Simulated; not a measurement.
**Ba2MgH6: candidate structures**

Aim: relax 2 candidate structures of Ba2MgH6 by the same steps and rank them by energy.

Computed with an electronic-structure code (DFT PBE, scalar-relativistic, plane waves, PAW, unless a step's input says otherwise).

## Step 1: Starting point

It takes space group P-3m1 (No. 164, trigonal). Conventional cell: a = 5.718 Å, b = 5.718 Å, c = 4.538 Å, α = 90.00°, β = 90.00°, γ = 120.00°. Ba (site symmetry 3m) is surrounded by 12 H at 2.75 to 2.87 Å. Mg (site symmetry -3m) is surrounded by 6 H at 1.97 Å. H (site symmetry m) has 1 Mg at 1.97 Å and 4 Ba at 2.75 to 2.87 Å as nearest neighbours.

Coordinates:

```cif
data_structure
_symmetry_space_group_name_H-M 'P 1'
_symmetry_Int_Tables_number 1
_cell_length_a 5.7178
_cell_length_b 5.7178
_cell_length_c 4.5383
_cell_angle_alpha 90.000
_cell_angle_beta 90.000
_cell_angle_gamma 120.000
_cell_volume 128.49
loop_
_atom_site_label
_atom_site_type_symbol
_atom_site_fract_x
_atom_site_fract_y
_atom_site_fract_z
_atom_site_occupancy
Ba1 Ba 0.66667 0.33333 0.26704 1
Ba2 Ba 0.33333 0.66667 0.73296 1
Mg1 Mg 0.00000 0.00000 0.00000 1
H1 H 0.82963 0.65927 0.77533 1
H2 H 0.82963 0.17037 0.77533 1
H3 H 0.34073 0.17037 0.77533 1
H4 H 0.17037 0.34073 0.22467 1
H5 H 0.17037 0.82963 0.22467 1
H6 H 0.65927 0.82963 0.22467 1
```

This is candidate A: structure listed in a database for this formula (P-3m1, No. 164).

## Step 2: Probe: one point at the start (candidate A)

Input file input.yaml:

```yaml
crystal:
  lattice:
    - [5.7178188869, 0.0, 0.0]
    - [-2.8589094435, 4.9517764103, 0.0]
    - [0.0, 0.0, 4.53831009]
  atoms:
    - { symbol: Ba, position: [0.66666667, 0.33333333, 0.26703826] }
    - { symbol: Ba, position: [0.33333333, 0.66666667, 0.73296174] }
    - { symbol: Mg, position: [0.0, 0.0, 0.0] }
    - { symbol: H, position: [0.8296344, 0.6592688, 0.77532671] }
    - { symbol: H, position: [0.8296344, 0.1703656, 0.77532671] }
    - { symbol: H, position: [0.3407312, 0.1703656, 0.77532671] }
    - { symbol: H, position: [0.1703656, 0.3407312, 0.22467329] }
    - { symbol: H, position: [0.1703656, 0.8296344, 0.22467329] }
    - { symbol: H, position: [0.6592688, 0.8296344, 0.22467329] }
basis:
  ecutwfc: 420
kpoints:
  mp_grid: { grid: [6, 6, 4] }
hamiltonian:
  xc: pbe
scf:
  occupations: { method: gaussian, width: 0.1 }
  lower_state_search: "off"
output:
  forces: true
  stress: true
  eigenvalues: true
```

Started as:

```bash
$ dft run input.yaml --threads 1 --pin off --max-ram 2560MiB --backend cpu --events-out ev --progress --plain --runs-dir out
```

Log (excerpt; [...] marks lines left out):

```text
[...]
SCF converged after 7 iterations
Free energy (F): -13922.210904 eV
[...]
E sigma→0 (E₀):  -13922.210904 eV
Fermi energy:    6.781466 eV
[...]
--- Forces (eV/Å), atoms counted from 1 ---
  atom   1  Ba     0.00000000    -0.00000000    -0.05433019
  atom   2  Ba    -0.00000000     0.00000000     0.05433019
  atom   3  Mg     0.00000000     0.00000000     0.00000000
  atom   4  H      0.00000000    -0.06900495    -0.02126632
  atom   5  H     -0.05976004     0.03450248    -0.02126632
  atom   6  H      0.05976004     0.03450248    -0.02126632
  atom   7  H     -0.00000000     0.06900495     0.02126632
  atom   8  H      0.05976004    -0.03450248     0.02126632
[...]
--- Stress (GPa, compression-positive) ---
       -0.229636      -0.000000       0.000000
       -0.000000      -0.229636       0.000000
        0.000000       0.000000      -0.206333
  P = ⅓ Tr σ = -0.2219 GPa (-2.219 kbar)
--- Band table (eV; the first three rows and the last of 24) ---
  k-point 0: bands = ["-68.4230", "-35.1875", "-35.1721", "-35.1721", "-21.0616", "-20.8967", "-6.5308", "-6.5308", "-6.3206", "-6.0328", "-6.0328", "-5.8568", "0.3688", "3.1230", "3.2592", "3.2592", "5.2338", "5.2338", "8.2469", "9.3554", "9.3554", "10.7999", "10.7999", "10.8732", [...]
[...]
```

It took 6.5 s on 1 thread of Intel Xeon at 2.70GHz, shared host; peak memory 0.42 GiB.

From the probe: pressure -0.2 GPa, largest force 0.07 eV/Å, gap on this mesh 2.94 eV. By this gap the next run takes a mesh of 6×6×6 and a smearing of 0.02 eV.

## Step 3: The relaxation (candidate A)

Changes to input.yaml since step 2:

```diff
@@ -18,3 +18,3 @@
 kpoints:
-  mp_grid: { grid: [6, 6, 4] }
+  mp_grid: { grid: [6, 6, 6] }
 hamiltonian:
@@ -22,4 +22,3 @@
 scf:
-  occupations: { method: gaussian, width: 0.1 }
-  lower_state_search: "off"
+  occupations: { method: gaussian, width: 0.02 }
 output:
@@ -28 +27,6 @@
   eigenvalues: true
+relax:
+  adjacent_minimum: "off"
+  f_tol: 0.01
+  max_steps: 80
+  cell: { stress_tol: 0.05 }
```

Started as:

```bash
$ dft run input.yaml --threads 1 --pin off --max-ram 2560MiB --backend cpu --events-out ev --progress --plain --runs-dir out
```

Log:

```text
Warning: RAYON_NUM_THREADS=1 ignored (pool sized by the plan → 1); use --threads N
Engine: dft, x86_64-unknown-linux-gnu
Pseudopotentials: kind: paw
Pseudopotential: Ba, paw, valence charge 10, recommended cutoff 420 eV (normal), Ba.paw
Pseudopotential: Mg, paw, valence charge 10, recommended cutoff 420 eV (normal), Mg.paw
Pseudopotential: H, paw, valence charge 1, recommended cutoff 420 eV (normal), H.paw
Functional definition: PBE
  parameter kappa = 0.804
  parameter beta = 0.06672455060314922
  exchange = pbe_x(kappa = kappa, mu = beta*pi^2/3)
  correlation = pbe_c(beta = beta)
Crystal: 9 atoms, lattice volume = 128.495 Å³
Basis set: ecut = 420 eV, 2559 PW (Γ), exchange–correlation on 80×80×64 points (8 copies of the dense FFT grid, shifted against one another)
Bands: 27, of which v1, the nominal top of the filled ones, is band 18 counted from 1 (17 counted from 0)
Symmetry: 12 space group operations
Space group: P-3m1 (ITA 164), of the structure as read, at distance tolerance 5.0e-5 Å
k-points: 34 of 216
Non-local potential: Ba, projectors of the file, l = 0: 3, l = 1: 2, l = 2: 2, l = 3: 2
Non-local potential: Mg, projectors of the file, l = 0: 3, l = 1: 2, l = 2: 1
Non-local potential: H, projectors of the file, l = 0: 2, l = 1: 1
PAW form: soft (Blöchl's): semilocal exchange-correlation on the pseudo side does not see the compensation charge
PAW one-centre angular grid: Ba, 194 points (default); XC on 64 Gauss nodes
PAW one-centre angular grid: Mg, 110 points (default); XC on 64 Gauss nodes
PAW one-centre angular grid: H, 110 points (default); XC on 64 Gauss nodes
Initial density: superposition of atomic densities (neutral atoms: chi_scale 0, normalization atom), corrected by the library's trained network
Initial wavefunctions: pseudopotential atomic-orbital guess
Functional: x = pbe(κ = 0.804, μ = 0.2195149727645171), c = pbe(β = 0.06672455060314922)
SCF iter   1: F=—  HF=-13922.213351 eV  |F-HF|=—  |Δ(HF+E_count)|=         —  Δρ=1.09e-3  dr2=1.38e-3  ethr=1.77e-3  ⟨swp⟩=8.7  Hψ=5518  notcnv=0  defer=4
preconditioner: auto → Resta (q_TF=auto, 2.207 Å⁻¹)  ε∞=2.8  [insulator: Δε(μ)=2.931 eV  Ē_g=11.867 eV  σ=0.020 eV  W_gap=1.00  n_scr=26 (ndim 8)  ℏωp=16.0 eV  f_vac=0.000  D(μ)=0.00/eV (n_scr^D=0)  ε∞_Penn≈2.8]
SCF iter   2: F=—  HF=-13922.214105 eV  |F-HF|=—  |Δ(HF+E_count)|=   7.54e-4  Δρ=6.28e-4  dr2=6.10e-4  ethr=3.85e-6  ⟨swp⟩=2.0  Hψ=1958  notcnv=0  defer=98
SCF iter   3: F=—  HF=-13922.214459 eV  |F-HF|=—  |Δ(HF+E_count)|=   3.54e-4  Δρ=1.91e-4  dr2=4.57e-5  ethr=1.69e-6  ⟨swp⟩=2.5  Hψ=1203  notcnv=0  defer=98
SCF iter   4: F=—  HF=-13922.214482 eV  |F-HF|=—  |Δ(HF+E_count)|=   2.26e-5  Δρ=8.05e-5  dr2=1.39e-5  ethr=1.27e-7  ⟨swp⟩=2.2  Hψ=1388  notcnv=0  defer=98
SCF iter   5: F=—  HF=-13922.214480 eV  |F-HF|=—  |Δ(HF+E_count)|=   1.42e-6  Δρ=1.65e-5  dr2=5.61e-7  ethr=3.87e-8  ⟨swp⟩=2.1  Hψ=1153  notcnv=0  defer=98
SCF iter   6: F=-13922.214480 eV  HF=-13922.214480 eV  |F-HF|=1.83e-8  |Δ(HF+E_count)|=   5.37e-8  Δρ=4.38e-6  dr2=5.28e-8  ethr=2.78e-10  ⟨swp⟩=10.9  Hψ=5239  notcnv=0
SCF 1 converged in 6 iterations: F = -13922.214480 eV  dr2 = 5.28e-8
relax step   1: F+E_penalty+E_count = -13922.21448035 eV  Δ(F+E_penalty+E_count) = +0.000e0 eV  max|allowed force component| = 6.926e-2 eV/Å  Δτ_max = 0.0000 Å  P = -0.235 GPa  Ω = 128.495 Å³  (6 SCF iters, dr2 threshold 1.00e-7 eV, accepted)
Crystal: 9 atoms, lattice volume = 125.156 Å³
Basis set: ecut = 420 eV, 2439 PW (Γ), exchange–correlation on 80×80×64 points (8 copies of the dense FFT grid, shifted against one another)
Initial density: handed on by an earlier stage of this run
Initial wavefunctions: those handed on with the density
iter 1 solved again at ethr=8.97e-5 eV; its pass at ethr=3.10e-3 eV (dr2=3.23e-2 eV) is discarded
SCF iter   1: F=—  HF=-13922.205949 eV  |F-HF|=—  |Δ(HF+E_count)|=         —  Δρ=3.86e-3  dr2=3.26e-2  ethr=8.97e-5  ⟨swp⟩=2.4  Hψ=5912  notcnv=0
preconditioner: auto → Resta (q_TF=auto, 2.217 Å⁻¹)  ε∞=2.9  [insulator: Δε(μ)=2.908 eV  Ē_g=11.915 eV  σ=0.020 eV  W_gap=1.00  n_scr=20 (ndim 8)  ℏωp=16.3 eV  f_vac=0.000  D(μ)=0.00/eV (n_scr^D=0)  ε∞_Penn≈2.9]
SCF iter   2: F=—  HF=-13922.197528 eV  |F-HF|=—  |Δ(HF+E_count)|=   8.42e-3  Δρ=1.83e-3  dr2=7.06e-3  ethr=8.97e-5  ⟨swp⟩=2.3  Hψ=1299  notcnv=0
SCF iter   3: F=—  HF=-13922.195433 eV  |F-HF|=—  |Δ(HF+E_count)|=   2.09e-3  Δρ=1.57e-4  dr2=3.26e-5  ethr=1.96e-5  ⟨swp⟩=2.8  Hψ=1541  notcnv=0
SCF iter   4: F=—  HF=-13922.195436 eV  |F-HF|=—  |Δ(HF+E_count)|=   2.51e-6  Δρ=4.20e-5  dr2=2.21e-6  ethr=9.05e-8  ⟨swp⟩=2.0  Hψ=1510  notcnv=0
SCF iter   5: F=-13922.195438 eV  HF=-13922.195437 eV  |F-HF|=1.31e-7  |Δ(HF+E_count)|=   1.57e-6  Δρ=8.56e-6  dr2=1.28e-7  ethr=8.33e-10  ⟨swp⟩=7.1  Hψ=4858  notcnv=0
SCF 2 converged in 5 iterations: F = -13922.195438 eV  dr2 = 1.28e-7
relax step   2: F+E_penalty+E_count = -13922.19543753 eV  Δ(F+E_penalty+E_count) = +1.904e-2 eV  max|allowed force component| = 2.462e-1 eV/Å  Δτ_max = 0.0522 Å  P = +0.781 GPa  Ω = 125.156 Å³  energy of the carried Pulay correction = +1.822e-3 eV  (5 SCF iters, dr2 threshold 3.00e-7 eV, rejected (line search))
Crystal: 9 atoms, lattice volume = 127.498 Å³
Basis set: ecut = 420 eV, 2535 PW (Γ), exchange–correlation on 80×80×64 points (8 copies of the dense FFT grid, shifted against one another)
iter 1 solved again at ethr=3.17e-5 eV; its pass at ethr=3.10e-3 eV (dr2=1.14e-2 eV) is discarded
SCF iter   1: F=—  HF=-13922.222427 eV  |F-HF|=—  |Δ(HF+E_count)|=         —  Δρ=2.40e-3  dr2=1.15e-2  ethr=3.17e-5  ⟨swp⟩=2.7  Hψ=6268  notcnv=0
preconditioner: auto → Resta (q_TF=auto, 2.210 Å⁻¹)  ε∞=2.8  [insulator: Δε(μ)=2.921 eV  Ē_g=11.879 eV  σ=0.020 eV  W_gap=1.00  n_scr=26 (ndim 8)  ℏωp=16.1 eV  f_vac=0.000  D(μ)=0.00/eV (n_scr^D=0)  ε∞_Penn≈2.8]
SCF iter   2: F=—  HF=-13922.219672 eV  |F-HF|=—  |Δ(HF+E_count)|=   2.75e-3  Δρ=1.17e-3  dr2=2.56e-3  ethr=3.17e-5  ⟨swp⟩=2.1  Hψ=1370  notcnv=0
SCF iter   3: F=—  HF=-13922.219028 eV  |F-HF|=—  |Δ(HF+E_count)|=   6.44e-4  Δρ=1.24e-4  dr2=1.71e-5  ethr=7.12e-6  ⟨swp⟩=2.0  Hψ=1538  notcnv=0
SCF iter   4: F=—  HF=-13922.219025 eV  |F-HF|=—  |Δ(HF+E_count)|=   2.70e-6  Δρ=2.80e-5  dr2=9.01e-7  ethr=4.74e-8  ⟨swp⟩=2.0  Hψ=1490  notcnv=0
SCF iter   5: F=—  HF=-13922.219025 eV  |F-HF|=—  |Δ(HF+E_count)|=   1.99e-8  Δρ=5.97e-6  dr2=6.13e-8  ethr=2.50e-9  ⟨swp⟩=2.0  Hψ=1530  notcnv=0
SCF iter   6: F=—  HF=-13922.219025 eV  |F-HF|=—  |Δ(HF+E_count)|=   8.05e-8  Δρ=1.57e-6  dr2=4.54e-9  ethr=1.70e-10  ⟨swp⟩=2.0  Hψ=1530  notcnv=0
SCF iter   7: F=—  HF=-13922.219025 eV  |F-HF|=—  |Δ(HF+E_count)|=   2.94e-9  Δρ=2.75e-7  dr2=1.07e-10  ethr=1.26e-11  ⟨swp⟩=2.0  Hψ=1530  notcnv=0
SCF iter   8: F=-13922.219025 eV  HF=-13922.219025 eV  |F-HF|=1.09e-11  |Δ(HF+E_count)|=  9.46e-11  Δρ=5.14e-8  dr2=5.46e-12  ethr=1.00e-12  ⟨swp⟩=5.5  Hψ=3127  notcnv=0
SCF 3 converged in 8 iterations: F = -13922.219025 eV  dr2 = 5.46e-12
relax step   3: F+E_penalty+E_count = -13922.21902521 eV  Δ(F+E_penalty+E_count) = -4.545e-3 eV  max|allowed force component| = 1.924e-2 eV/Å  Δτ_max = 0.0206 Å  P = +0.018 GPa  Ω = 127.498 Å³  energy of the carried Pulay correction = +5.390e-4 eV  (8 SCF iters, accepted)
Crystal: 9 atoms, lattice volume = 127.505 Å³
iter 1 solved again at ethr=2.14e-6 eV; its pass at ethr=3.10e-3 eV (dr2=7.72e-4 eV) is discarded
SCF iter   1: F=—  HF=-13922.219777 eV  |F-HF|=—  |Δ(HF+E_count)|=         —  Δρ=7.63e-4  dr2=6.78e-4  ethr=2.14e-6  ⟨swp⟩=3.4  Hψ=5622  notcnv=0
preconditioner: auto → Resta (q_TF=auto, 2.210 Å⁻¹)  ε∞=2.8  [insulator: Δε(μ)=2.921 eV  Ē_g=11.880 eV  σ=0.020 eV  W_gap=1.00  n_scr=26 (ndim 8)  ℏωp=16.1 eV  f_vac=0.000  D(μ)=0.00/eV (n_scr^D=0)  ε∞_Penn≈2.8]
SCF iter   2: F=—  HF=-13922.219661 eV  |F-HF|=—  |Δ(HF+E_count)|=   1.16e-4  Δρ=3.91e-4  dr2=1.66e-4  ethr=1.88e-6  ⟨swp⟩=1.0  Hψ=919  notcnv=0
SCF iter   3: F=—  HF=-13922.219623 eV  |F-HF|=—  |Δ(HF+E_count)|=   3.83e-5  Δρ=2.76e-5  dr2=1.13e-6  ethr=4.62e-7  ⟨swp⟩=2.0  Hψ=1138  notcnv=0
SCF iter   4: F=—  HF=-13922.219610 eV  |F-HF|=—  |Δ(HF+E_count)|=   1.28e-5  Δρ=6.02e-6  dr2=4.05e-8  ethr=3.13e-9  ⟨swp⟩=2.0  Hψ=1530  notcnv=0
SCF iter   5: F=-13922.219610 eV  HF=-13922.219610 eV  |F-HF|=6.33e-10  |Δ(HF+E_count)|=   2.93e-8  Δρ=1.12e-6  dr2=1.41e-9  ethr=6.43e-11  ⟨swp⟩=6.9  Hψ=3999  notcnv=0
SCF 4 converged in 5 iterations: F = -13922.219610 eV  dr2 = 1.41e-9
relax step   4: F+E_penalty+E_count = -13922.21961030 eV  Δ(F+E_penalty+E_count) = -5.851e-4 eV  max|allowed force component| = 1.392e-2 eV/Å  Δτ_max = 0.0115 Å  P = -0.003 GPa  Ω = 127.505 Å³  energy of the carried Pulay correction = +5.350e-4 eV  (5 SCF iters, dr2 threshold 2.31e-8 eV, accepted)
Crystal: 9 atoms, lattice volume = 127.513 Å³
iter 1 solved again at ethr=6.27e-8 eV; its pass at ethr=3.10e-3 eV (dr2=2.26e-5 eV) is discarded
SCF iter   1: F=—  HF=-13922.219710 eV  |F-HF|=—  |Δ(HF+E_count)|=         —  Δρ=1.55e-4  dr2=2.04e-5  ethr=6.27e-8  ⟨swp⟩=2.4  Hψ=5429  notcnv=0
preconditioner: auto → Resta (q_TF=auto, 2.210 Å⁻¹)  ε∞=2.8  [insulator: Δε(μ)=2.924 eV  Ē_g=11.880 eV  σ=0.020 eV  W_gap=1.00  n_scr=26 (ndim 8)  ℏωp=16.1 eV  f_vac=0.000  D(μ)=0.00/eV (n_scr^D=0)  ε∞_Penn≈2.8]
SCF iter   2: F=—  HF=-13922.219698 eV  |F-HF|=—  |Δ(HF+E_count)|=   1.20e-5  Δρ=8.24e-5  dr2=5.38e-6  ethr=5.65e-8  ⟨swp⟩=1.0  Hψ=918  notcnv=0
SCF iter   3: F=—  HF=-13922.219697 eV  |F-HF|=—  |Δ(HF+E_count)|=   1.18e-6  Δρ=6.44e-6  dr2=4.96e-8  ethr=1.49e-8  ⟨swp⟩=2.5  Hψ=1349  notcnv=0
SCF iter   4: F=-13922.219697 eV  HF=-13922.219697 eV  |F-HF|=9.68e-10  |Δ(HF+E_count)|=   3.67e-9  Δρ=1.44e-6  dr2=2.04e-9  ethr=3.37e-11  ⟨swp⟩=6.6  Hψ=3473  notcnv=0
SCF 5 converged in 4 iterations: F = -13922.219697 eV  dr2 = 2.04e-9
relax step   5: F+E_penalty+E_count = -13922.21969702 eV  Δ(F+E_penalty+E_count) = -8.672e-5 eV  max|allowed force component| = 1.607e-3 eV/Å  Δτ_max = 0.0035 Å  P = -0.002 GPa  Ω = 127.513 Å³  energy of the carried Pulay correction = +5.308e-4 eV  (4 SCF iters, dr2 threshold 1.21e-8 eV, accepted)
Initial wavefunctions: pseudopotential atomic-orbital guess (no wavefunctions were taken with the density)
iter 1 solved again at ethr=5.54e-7 eV; its pass at ethr=3.10e-3 eV (dr2=2.00e-4 eV) is discarded
SCF iter   1: F=—  HF=-13922.219142 eV  |F-HF|=—  |Δ(HF+E_count)|=         —  Δρ=1.88e-5  dr2=5.03e-8  ethr=5.54e-7  ⟨swp⟩=3.0  Hψ=8234  notcnv=0
eigensolver tolerance schedule: the retry pair's looser diagonalisation over-reported the residual by 3965.04 of it (diagonalisation noise at 2.44 of the residual, at the tolerance the schedule requests for it); recorded, not acted on — ethr = c·dr2/N_el stays at c = 1.0e-1
SCF iter   2: F=—  HF=-13922.219131 eV  |F-HF|=—  |Δ(HF+E_count)|=   1.04e-5  Δρ=9.74e-6  dr2=1.24e-8  ethr=1.40e-10  ⟨swp⟩=3.6  Hψ=1711  notcnv=0
SCF iter   3: F=—  HF=-13922.219131 eV  |F-HF|=—  |Δ(HF+E_count)|=   1.23e-7  Δρ=1.10e-6  dr2=3.34e-10  ethr=3.43e-11  ⟨swp⟩=2.0  Hψ=1512  notcnv=0
SCF iter   4: F=-13922.219131 eV  HF=-13922.219131 eV  |F-HF|=4.37e-11  |Δ(HF+E_count)|=  8.44e-10  Δρ=2.66e-7  dr2=3.67e-11  ethr=1.00e-12  ⟨swp⟩=6.6  Hψ=3401  notcnv=0
SCF 6 converged in 4 iterations: F = -13922.219131 eV  dr2 = 3.67e-11
relax step   6: F+E_penalty+E_count = -13922.21913131 eV  Δ(F+E_penalty+E_count) = +5.657e-4 eV  max|allowed force component| = 1.634e-3 eV/Å  Δτ_max = 0.0000 Å  P = -0.005 GPa  Ω = 127.513 Å³  stress off target by 1.13e-2 GPa  SCF on the basis re-selected at this cell (its energy is not comparable with the rows above)  (4 SCF iters)
basis re-selected at this cell: Δ(F+E_penalty+E_count) = +5.657e-4 eV, ΔP = -0.003 GPa vs the last step (what re-selecting the basis moved, of the pressure what is left beyond the Pulay correction that the steps carried, after the strain that the cell walked since its last selection, with what the two solves' SCF thresholds leave and, on support functions, any second-order correction that the steps lacked; it is no measure of the basis error at this ecutwfc). This SCF's stress stands 1.13e-2 GPa from its target on what of the cell is left free (relax.cell.stress_tol is 5.00e-2 GPa) and its largest allowed force component is 1.63e-3 eV/Å (relax.f_tol is 1.00e-2 eV/Å): within both
SCF converged after 4 iterations
Free energy (F): -13922.219131 eV
Harris-Foulkes:  -13922.219131 eV  (|F-HF|=4.37e-11)
Internal energy: -13922.219131 eV  (E = F + TS)
E sigma→0 (E₀):  -13922.219131 eV
Fermi energy:    6.832766 eV
--- Per-component energies (eV) ---
  E_band       = -463.188763
  E_kinetic    = 494.810863
  E_local      = -2360.678134  (includes V_loc(G=0)·N_el)
  E_nonlocal   = 217.017259
  E_hartree    = 834.705392
  E_xc         = -421.406517
  E_vxc        = -381.425931  (∫ρ·V_xc dr)
  E_paw        = -10746.456847  (= ΣΔE_a)
  E_vpaw       = -102.316692  (= ΣTr[D̂ρ^β])
  E_aug_tail   = -0.007000  (compensation charges beyond the density's cutoff)
  E_ewald      = -1940.204147
  E_smearing   = -0.000000  (= −TS)
  E_closure    = 0.000000  (closes the sum)
  Σ components = -13922.219131   (vs F -13922.219131, Δ=0.00e0)
--- Forces (eV/Å), atoms counted from 1 ---
  atom   1  Ba    -0.00000000    -0.00000000    -0.00163445
  atom   2  Ba     0.00000000     0.00000000     0.00163445
  atom   3  Mg     0.00000000    -0.00000000     0.00000000
  atom   4  H      0.00000000    -0.00013184    -0.00012317
  atom   5  H     -0.00011418     0.00006592    -0.00012317
  atom   6  H      0.00011418     0.00006592    -0.00012317
  atom   7  H     -0.00000000     0.00013184     0.00012317
  atom   8  H      0.00011418    -0.00006592     0.00012317
  atom   9  H     -0.00011418    -0.00006592     0.00012317
  max |Σ_I F_I| component: 1.08e-18 eV/Å
--- Stress (GPa, compression-positive) ---
       -0.001648      -0.000000       0.000000
       -0.000000      -0.001648       0.000000
        0.000000       0.000000      -0.011258
  P = ⅓ Tr σ = -0.0049 GPa (-0.049 kbar)
--- Band table (eV; the first three rows and the last of 34) ---
  k-point 0: bands = ["-68.4105", "-35.1753", "-35.1592", "-35.1592", "-20.9530", "-20.7832", "-6.4338", "-6.4338", "-6.2190", "-5.9264", "-5.9264", "-5.7408", "0.4273", "3.1359", "3.3250", "3.3250", "5.2982", "5.2982", "8.2945", "9.4413", "9.4413", "10.8999", "10.8999", "11.0238", "11.1648", "11.6673", "11.6673"]
  k-point 1: bands = ["-68.4105", "-35.1753", "-35.1592", "-35.1592", "-20.9389", "-20.7907", "-6.3918", "-6.3918", "-6.2730", "-5.9472", "-5.9472", "-5.8706", "0.7049", "3.2240", "3.2931", "3.2931", "4.9402", "4.9402", "8.6783", "9.6386", "9.6386", "9.8484", "11.4470", "11.4470", "11.8615", "11.8615", "12.6846"]
  k-point 2: bands = ["-68.4105", "-35.1754", "-35.1592", "-35.1592", "-20.9031", "-20.8132", "-6.3566", "-6.2842", "-6.2842", "-6.1324", "-6.0123", "-6.0123", "1.3655", "3.1738", "3.2866", "3.2866", "4.2833", "4.2833", "9.6150", "9.8073", "10.1937", "10.1937", "11.8561", "11.8561", "12.2768", "12.2768", "12.9824"]
  k-point 33: bands = ["-68.4105", "-35.1754", "-35.1592", "-35.1592", "-20.8526", "-20.8526", "-6.6588", "-6.6588", "-6.2599", "-6.1604", "-5.8067", "-5.8067", "2.1835", "3.5404", "3.5404", "3.5558", "4.3739", "4.3739", "9.0536", "9.0968", "9.9945", "9.9945", "10.3060", "10.3060", "11.9860", "11.9860", "12.8976"]
--- Relaxed structure (5 steps of the walk, 4 accepted, 1 SCFs on fresh bases) ---
  F+E_penalty+E_count = -13922.21913131 eV   max|allowed force component| = 1.634e-3 eV/Å   (the final SCF, on the basis selected at the relaxed cell)
  cell:  # Å, volume = 127.5130 Å³
    - [5.702331633824712, 2.8789269695481545e-11, 1.4548484602426621e-34]
    - [-2.8511658169372884, 4.938364055681429, 1.7924472203005046e-34]
    - [1.1547328757817912e-34, 2.3094657515635824e-34, 4.528128971828105]
  atoms:
    - { symbol: Ba, position: [0.6666666666666667, 0.33333333333333337, 0.2651080239338684] }
    - { symbol: Ba, position: [0.33333333333333337, 0.6666666666666666, 0.7348919760661315] }
    - { symbol: Mg, position: [-3.8772779464236925e-20, -7.754555892779573e-20, 8.494221375970888e-20] }
    - { symbol: H, position: [0.8280530737458801, 0.6561061474917604, 0.7746636393339944] }
    - { symbol: H, position: [0.8280530737458802, 0.17194692625411975, 0.7746636393339944] }
    - { symbol: H, position: [0.34389385250823945, 0.17194692625411975, 0.7746636393339944] }
    - { symbol: H, position: [0.17194692625411978, 0.3438938525082395, 0.22533636066600543] }
    - { symbol: H, position: [0.17194692625411992, 0.8280530737458802, 0.22533636066600543] }
    - { symbol: H, position: [0.6561061474917605, 0.8280530737458803, 0.22533636066600543] }
```

It took 44 s on 1 thread of Intel Xeon at 2.70GHz, shared host; peak memory 0.46 GiB.

The steps of the relaxation:

| step | E - E(step 1) (eV/cell) | largest force component (eV/Å) | pressure (GPa) | volume (Å³) |
| --- | --- | --- | --- | --- |
| 1 | 0.0000 | 0.0693 | -0.23 | 128.49 |
| 2 | 0.0190 | 0.2462 | 0.78 | 125.16 |
| 3 | -0.0045 | 0.0192 | 0.02 | 127.50 |
| 4 | -0.0051 | 0.0139 | 0.00 | 127.51 |
| 5 | -0.0052 | 0.0016 | 0.00 | 127.51 |
| 6 | -0.0047 | 0.0016 | 0.00 | 127.51 |

Step 1 is the start. Step 6 repeats the geometry before it on a plane-wave basis chosen anew for that cell, so its energy need not be comparable with the rows above. Step 2 was tried and not accepted.

|  | before | after | change |
| --- | --- | --- | --- |
| a (Å) | 5.718 | 5.702 | -0.3 % |
| b (Å) | 5.718 | 5.702 | -0.3 % |
| c (Å) | 4.538 | 4.528 | -0.2 % |
| volume (Å³/atom) | 14.28 | 14.17 | -0.8 % |
| shortest distance (Å) | 1.971 | 1.981 | +0.5 % |
| space group (0.01 Å) | P-3m1 | P-3m1 | same |

The run keeps the 12 symmetry operations of the start, so it could not have lowered the symmetry.

(Continued in part 2 of 4.)
